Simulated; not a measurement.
# Molecular dynamics of BaSrMgSi2O7

Input file:

```yaml
accuracy: low
crystal:
  lattice:
    - [5.451412, 0.0, 0.0]
    - [0.0, 8.381365, 0.0]
    - [-0.148547, 0.0, 8.370052]
  atoms:
    - { symbol: Ba, position: [0.487666, 0.164799, 0.912833] }
    - { symbol: Ba, position: [0.512334, 0.664799, 0.087167] }
    - { symbol: Sr, position: [0.49449, 0.83103, 0.582414] }
    - { symbol: Sr, position: [0.50551, 0.33103, 0.417586] }
    - { symbol: Mg, position: [0.999135, 0.501302, 0.747467] }
    - { symbol: Mg, position: [0.000865, 0.001302, 0.252533] }
    - { symbol: Si, position: [0.054469, 0.637684, 0.398017] }
    - { symbol: Si, position: [0.945531, 0.137684, 0.601983] }
    - { symbol: Si, position: [0.045346, 0.362266, 0.122923] }
    - { symbol: Si, position: [0.954654, 0.862266, 0.877077] }
    - { symbol: O, position: [0.847799, 0.998944, 0.73896] }
    - { symbol: O, position: [0.152201, 0.498944, 0.26104] }
    - { symbol: O, position: [0.204908, 0.579894, 0.565441] }
    - { symbol: O, position: [0.795092, 0.079894, 0.434559] }
    - { symbol: O, position: [0.167784, 0.422651, 0.950064] }
    - { symbol: O, position: [0.832216, 0.922651, 0.049936] }
    - { symbol: O, position: [0.809837, 0.69432, 0.819357] }
    - { symbol: O, position: [0.190163, 0.19432, 0.180643] }
    - { symbol: O, position: [0.814641, 0.308956, 0.661943] }
    - { symbol: O, position: [0.185359, 0.808956, 0.338057] }
    - { symbol: O, position: [0.751568, 0.639642, 0.404236] }
    - { symbol: O, position: [0.248432, 0.139642, 0.595764] }
    - { symbol: O, position: [0.742703, 0.358511, 0.125254] }
    - { symbol: O, position: [0.257297, 0.858511, 0.874746] }
basis:
  ecutwfc: 420.0
kpoints:
  mp_grid: { grid: [2, 2, 2] }
hamiltonian:
  xc: pbe
scf:
  occupations: { method: fermi_dirac, width: 0.05 }
  lower_state_search: "off"
md:
  timestep: 1.5
  n_steps: 130
  ensemble: npt_langevin
  temperature: 500.0
  initial_velocities: maxwell_boltzmann
  seed: 489127
  friction: 0.05
  pressure: 20.0
  fix_cell: [shape]
```

Run as:

```bash
$ dft run input.yaml --threads 2 --pin off --max-ram 5120MiB --backend cpu --events-out ev --progress --plain --runs-dir out
```

It starts from an unrelaxed structure (largest force component 0.89 eV/Å).

Output, in part (step lines):

```
md step     0: t =     0.00 fs  T =   479.2 K  F+E_penalty+E_count = -33358.69672266 eV  E_kin = 1.486490 eV  conserved = -33309.72764730 eV  P_inst = -6.4135 GPa  V = 382.4300 Å³  selection 1  (8 SCF iters)
md step     1: t =     1.50 fs  T =   485.8 K  F+E_penalty+E_count = -33358.70092374 eV  E_kin = 1.506957 eV  conserved = -33309.72769363 eV  P_inst = -6.1410 GPa  V = 381.9331 Å³  selection 1  (8 SCF iters)
md step     2: t =     3.00 fs  T =   418.5 K  F+E_penalty+E_count = -33358.67167931 eV  E_kin = 1.298295 eV  conserved = -33309.72620604 eV  P_inst = -5.7654 GPa  V = 380.6986 Å³  selection 1  (8 SCF iters)
md step     3: t =     4.50 fs  T =   392.5 K  F+E_penalty+E_count = -33358.62888095 eV  E_kin = 1.217729 eV  conserved = -33309.72586711 eV  P_inst = -5.1872 GPa  V = 378.9027 Å³  selection 1  (8 SCF iters)
md step     4: t =     6.00 fs  T =   427.7 K  F+E_penalty+E_count = -33358.58745259 eV  E_kin = 1.326714 eV  conserved = -33309.72588236 eV  P_inst = -4.3566 GPa  V = 376.4898 Å³  selection 1  (8 SCF iters)
md step     5: t =     7.50 fs  T =   377.9 K  F+E_penalty+E_count = -33358.54230146 eV  E_kin = 1.172352 eV  conserved = -33309.72575967 eV  P_inst = -3.4722 GPa  V = 373.6354 Å³  selection 1  (7 SCF iters)
md step     6: t =     9.00 fs  T =   364.5 K  F+E_penalty+E_count = -33358.48799182 eV  E_kin = 1.130897 eV  conserved = -33309.72644588 eV  P_inst = -2.4453 GPa  V = 370.4836 Å³  selection 1  (7 SCF iters)
md step     7: t =    10.50 fs  T =   379.1 K  F+E_penalty+E_count = -33358.41465241 eV  E_kin = 1.175982 eV  conserved = -33309.72831507 eV  P_inst = -1.2656 GPa  V = 366.9280 Å³  selection 1  (7 SCF iters)
[... lines left out ...]
```

The steps, from the saved trajectory:

```tsv
time (fs)	T (K)	potential energy less start (eV)	conserved less start (meV/atom)	P (GPa)	volume (Å³)
0.0	479	0.000	0.00	-6.4	382.4
6.0	428	0.109	0.07	-4.4	376.5
12.0	431	0.356	0.00	0.0	363.1
18.0	400	0.555	-0.18	5.3	346.5
24.0	421	1.276	-0.18	11.2	330.6
30.0	463	2.235	0.05	16.7	317.3
36.0	456	2.955	-0.08	20.5	306.3
42.0	443	4.284	0.12	24.2	298.1
48.0	446	5.095	0.28	24.6	295.0
54.0	546	4.845	0.00	23.9	294.3
60.0	579	4.450	0.04	24.1	295.6
66.0	463	4.476	0.03	25.4	296.3
72.0	397	4.621	0.28	26.3	298.1
78.0	354	4.240	0.23	23.8	300.5
84.0	470	3.664	0.12	21.2	302.4
90.0	442	3.349	0.25	19.5	304.2
96.0	478	3.111	0.25	19.3	305.5
102.0	531	2.884	0.20	19.6	306.7
108.0	570	2.880	0.18	18.7	308.3
114.0	504	3.009	0.24	17.4	308.8
120.0	423	3.006	0.26	17.1	307.7
126.0	552	3.062	0.09	17.9	306.0
132.0	462	3.457	0.13	20.0	303.2
138.0	320	4.038	0.23	22.3	301.2
144.0	346	4.268	0.23	23.5	300.0
150.0	482	4.112	-0.02	23.5	299.6
156.0	397	4.335	0.13	23.6	298.9
162.0	521	4.475	0.05	23.1	297.9
168.0	543	4.469	0.01	21.6	298.9
174.0	401	4.358	0.25	20.1	300.4
180.0	404	3.805	0.21	19.3	301.6
186.0	597	3.471	-0.03	20.0	302.8
192.0	569	3.591	0.14	21.2	304.4
```

The run went to its last step. The conserved energy stayed within 0.37 meV per atom of its start (net change 0.28 meV per atom), so the integration is sound. A run of 0.2 ps of so small a system gives no equilibrium averages. Limits of this set-up: coarse k mesh, low accuracy level. The cell's volume went from 382 to 305 Å³.

Mean squared displacements from the first frame to the last, about the centre of mass, the cell's change included: Ba 0.10 Å², Sr 0.03 Å², Mg 0.12 Å², Si 0.11 Å², O 0.13 Å².

Last frame:

```xyz
24
Lattice="5.0550 0.0000 0.0000 0.0000 7.7719 0.0000 -0.1377 0.0000 7.7614" Properties=species:S:1:pos:R:3
Ba 2.438 1.232 7.024
Ba 2.492 5.034 0.576
Sr 2.326 6.662 4.405
Sr 2.457 2.655 3.208
Mg 4.839 3.979 5.713
Mg -0.048 -0.122 1.970
Si 0.149 4.947 2.907
Si 4.601 1.196 4.625
Si 0.157 2.608 0.777
Si 4.626 6.640 6.729
O 4.263 7.761 5.696
O 0.542 3.809 1.806
O 0.954 4.529 4.302
O 3.926 0.618 3.311
O 0.684 3.065 7.166
O 4.163 7.066 0.397
O 3.844 5.390 6.235
O 0.985 1.398 1.265
O 3.853 2.466 5.037
O 1.002 6.235 2.373
O 3.582 5.205 3.000
O 1.189 1.171 4.611
O 3.662 2.639 0.981
O 1.163 6.516 6.540
```

Run time: 18 min on 2 threads of Arm Neoverse V1, on a shared host, peak memory 1.1 GiB.
